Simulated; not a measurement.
**CdPt (P4/mmm): relaxations under a series of pressures in Python**

How does CdPt (P4/mmm) give way under pressure? Aim: relaxations under a series of pressures, for CdPt (P4/mmm), run from a script.

Program: an electronic-structure code, driven from Python. Level of theory: DFT r2SCAN, plane waves, PAW. These are calculated values, not measurements.

**1. The structure**

It takes space group P4/mmm (No. 123, tetragonal). The conventional cell has a = 2.985 Å, b = 2.985 Å, c = 3.846 Å, α = 90.00°, β = 90.00°, γ = 90.00°. Around Cd (site symmetry 4/mmm) lie 8 Pt at 2.86 Å and 4 Cd at 2.99 Å. Pt (site symmetry 4/mmm) has 8 Cd at 2.86 Å and 4 Pt at 2.99 Å as nearest neighbours.

No structure file is read: the coordinates are typed or built in the script.

**2. Script**

cdpt_compress.py

```python
from dataclasses import dataclass

import dft
import numpy as np


@dataclass(frozen=True)
class Options:
    kmesh: tuple[int, ...] = (10, 10, 8)
    occupations: str = "cold"
    width_ev: float = 0.1
    functional: str = "r2scan"


settings = Options()

def edges_and_angles(cell):
    cell = np.asarray(cell)
    a, b, c = np.linalg.norm(cell, axis=1)
    cosines = cell[1] @ cell[2] / (b * c), cell[0] @ cell[2] / (a * c), cell[0] @ cell[1] / (a * b)
    return (a, b, c, *np.degrees(np.arccos(cosines)))

lattice = dft.Lattice.of(
    (2.985456, 0.0, 0.0),
    (0.0, 2.985456, 0.0),
    (0.0, 0.0, 3.846053),
)
sites = [
    ("Cd", (0.0, 0.0, 0.0)),
    ("Pt", (0.5, 0.5, 0.5)),
]
cdpt = dft.Crystal(lattice=lattice)
for symbol, position in sites:
    cdpt = cdpt.atom(symbol, position)

calculation = (
    cdpt.calculation()
    .kpoints(*settings.kmesh)
    .occupations(settings.occupations, width=settings.width_ev)
    .functional(settings.functional)
)

rows = []
for pressure in [0, 2, 4, 6, 8]:
    done = calculation.relax(cell=True, pressure=pressure, force_tolerance=0.005).run(threads=1)
    cell = done.lattice.cell_ang
    n_atoms = len(done.lattice.sites)
    volume = abs(np.linalg.det(cell)) / n_atoms
    enthalpy = done.report["free_energy_ev"] / n_atoms + pressure * volume / 160.21766
    rows.append((pressure, volume, enthalpy, *edges_and_angles(cell)))
    print(f"{pressure} GPa done: {volume:.4f} A^3/atom")

print(" P (GPa)  V (A^3/atom)  H (eV/atom)     a       b       c")
for row in rows:
    print("{:8.1f} {:12.4f} {:14.5f} {:7.4f} {:7.4f} {:7.4f}".format(*row[:6]))
p, v = np.array([row[0] for row in rows], float), np.array([row[1] for row in rows])
print("mean bulk modulus between rows (GPa):", np.round(-np.diff(p) / np.diff(np.log(v)), 1))
```

**3. What the engine is handed**

The package turns the script's settings into the engine's input (first run):

```yaml
crystal:
  lattice:
    - [2.985456, 0.0, 0.0]
    - [0.0, 2.985456, 0.0]
    - [0.0, 0.0, 3.846053]
  atoms:
    - { symbol: Cd, position: [0.0, 0.0, 0.0] }
    - { symbol: Pt, position: [0.5, 0.5, 0.5] }
kpoints:
  mp_grid:
    grid: [10, 10, 8]
hamiltonian:
  xc: r2scan
scf:
  occupations:
    method: cold
    width: 0.1
relax:
  f_tol: 0.005
  cell:
    p_target: 0.0
```

**4. The run**

Command:

```console
$ python cdpt_compress.py
```

The program printed:

```text
DeckWarning: basis.ecutwfc = 500 eV, auto-derived from the records' recommended cutoffs: set by Cd (their level for a meta-GGA)
0 GPa done: 17.0116 A^3/atom
2 GPa done: 16.8011 A^3/atom
4 GPa done: 16.6102 A^3/atom
6 GPa done: 16.4288 A^3/atom
8 GPa done: 16.2588 A^3/atom
 P (GPa)  V (A^3/atom)  H (eV/atom)     a       b       c
     0.0      17.0116   -10402.88541  2.9777  2.9777  3.8371
     2.0      16.8011   -10402.67443  2.9645  2.9645  3.8234
     4.0      16.6102   -10402.46593  2.9527  2.9527  3.8103
     6.0      16.4288   -10402.25976  2.9409  2.9409  3.7990
     8.0      16.2588   -10402.05577  2.9298  2.9298  3.7882
mean bulk modulus between rows (GPa): [160.6 175.  182.1 192.2]
```

(Warnings from the package without file and line.)

It took 4.7 min on 1 thread of Arm Neoverse V1, shared host; peak memory 0.44 GiB.

**5. The engine's runs**

The 5 runs, in the order started:

```csv
run,pressure asked (GPa),energy from run 1 (meV/atom),final volume (Å³/atom),pressure (GPa),SCF cycles in all,CPU time (s)
1,0,0.00,17.01,-0.04,27,41
2,2,1.26,16.80,1.99,34,49
3,4,4.79,16.61,3.97,36,50
4,6,10.41,16.43,5.98,40,60
5,8,17.81,16.26,8.00,51,78
```

Energies are free energies F = E - TS of the smeared occupations. 

**6. Path of the relaxation of run 1**

Step by step:

| step | energy from step 1 (eV/cell) | largest force component (eV/Å) | pressure (GPa) | volume (Å³) |
| --- | --- | --- | --- | --- |
| 1 | 0.0000 | 0.0000 | -1.20 | 34.28 |
| 2 | 0.0019 | 0.0000 | 2.30 | 33.54 |
| 3 | -0.0012 | 0.0000 | -0.04 | 34.02 |
| 4 | -0.0010 | 0.0000 | -0.04 | 34.02 |

Step 1 is the start. Step 4 repeats the geometry before it on a plane-wave basis chosen anew for that cell, so its energy need not be comparable with the rows above. Step 2 was tried and not accepted.

«Before» is this run's own start.

|  | before | after | change |
| --- | --- | --- | --- |
| a (Å) | 2.985 | 2.978 | -0.3 % |
| b (Å) | 2.985 | 2.978 | -0.3 % |
| c (Å) | 3.846 | 3.837 | -0.2 % |
| volume (Å³/atom) | 17.14 | 17.01 | -0.7 % |
| shortest distance (Å) | 2.856 | 2.849 | -0.2 % |
| space group (0.01 Å) | P4/mmm | P4/mmm | same |

The run keeps the 16 symmetry operations of the start, so it could not have lowered the symmetry.

**7. How the relaxation of run 5 went**

Step by step:

| step | energy from step 1 (eV/cell) | largest force component (eV/Å) | pressure (GPa) | volume (Å³) |
| --- | --- | --- | --- | --- |
| 1 | 0.0000 | 0.0000 | -1.20 | 34.28 |
| 2 | 0.3545 | 0.0000 | 30.79 | 29.70 |
| 3 | 0.0201 | 0.0000 | 6.19 | 32.83 |
| 4 | 0.0329 | 0.0000 | 7.95 | 32.53 |
| 5 | 0.0333 | 0.0000 | 7.99 | 32.52 |
| 6 | 0.0343 | 0.0000 | 7.96 | 32.52 |
| 7 | 0.0346 | 0.0000 | 8.00 | 32.52 |
| 8 | 0.0346 | 0.0000 | 8.00 | 32.52 |

Step 1 is the start. Steps 6, 8 each repeat the geometry before them on a plane-wave basis chosen anew, so the energy can jump there without any move. Step 2 was tried and not accepted.

«Before» is this run's own start.

|  | before | after | change |
| --- | --- | --- | --- |
| a (Å) | 2.985 | 2.930 | -1.9 % |
| b (Å) | 2.985 | 2.930 | -1.9 % |
| c (Å) | 3.846 | 3.788 | -1.5 % |
| volume (Å³/atom) | 17.14 | 16.26 | -5.1 % |
| shortest distance (Å) | 2.856 | 2.807 | -1.7 % |
| space group (0.01 Å) | P4/mmm | P4/mmm | same |

The run keeps the 16 symmetry operations of the start, so it could not have lowered the symmetry.

Under a set pressure the enthalpy E + pV is minimised, so E itself may rise.

**8. Results**

| quantity | value |
| --- | --- |
| bulk modulus between neighbouring pressures | 160.6 to 192.2 GPa |
| runs compared | 5 |
| range of energy | 17.81 meV/atom |

What this shows: The crystal stiffens as it is compressed. The volume falls from 17.01 Å³ an atom at 0 GPa to 16.26 at 8 GPa, by 4.4 %. Between 0 and 2 GPa, -V dP/dV is about 161 GPa, a mean over that step. In run 1, over 1 move the cell shrank by 0.7 % in volume, and the space group stayed P4/mmm. In run 5, the volume shrank by 5.1 % over 4 moves under the 8 GPa asked, and the space group stayed P4/mmm. Reading the output:
- At a fixed pressure a relaxation lowers the enthalpy F + PV, while F alone can rise.
- The mesh is modest for a metal, so energies can be off by several to tens of meV an atom and pressures by half a GPa or more; differences at equal mesh fare better.
- Spin-orbit coupling, which matters for elements this heavy, is left out.
- This cell is a computed structure, which may not be the phase found in nature.
- Symmetry holds the cell in this phase, so another phase that may be stable under pressure is not reached.
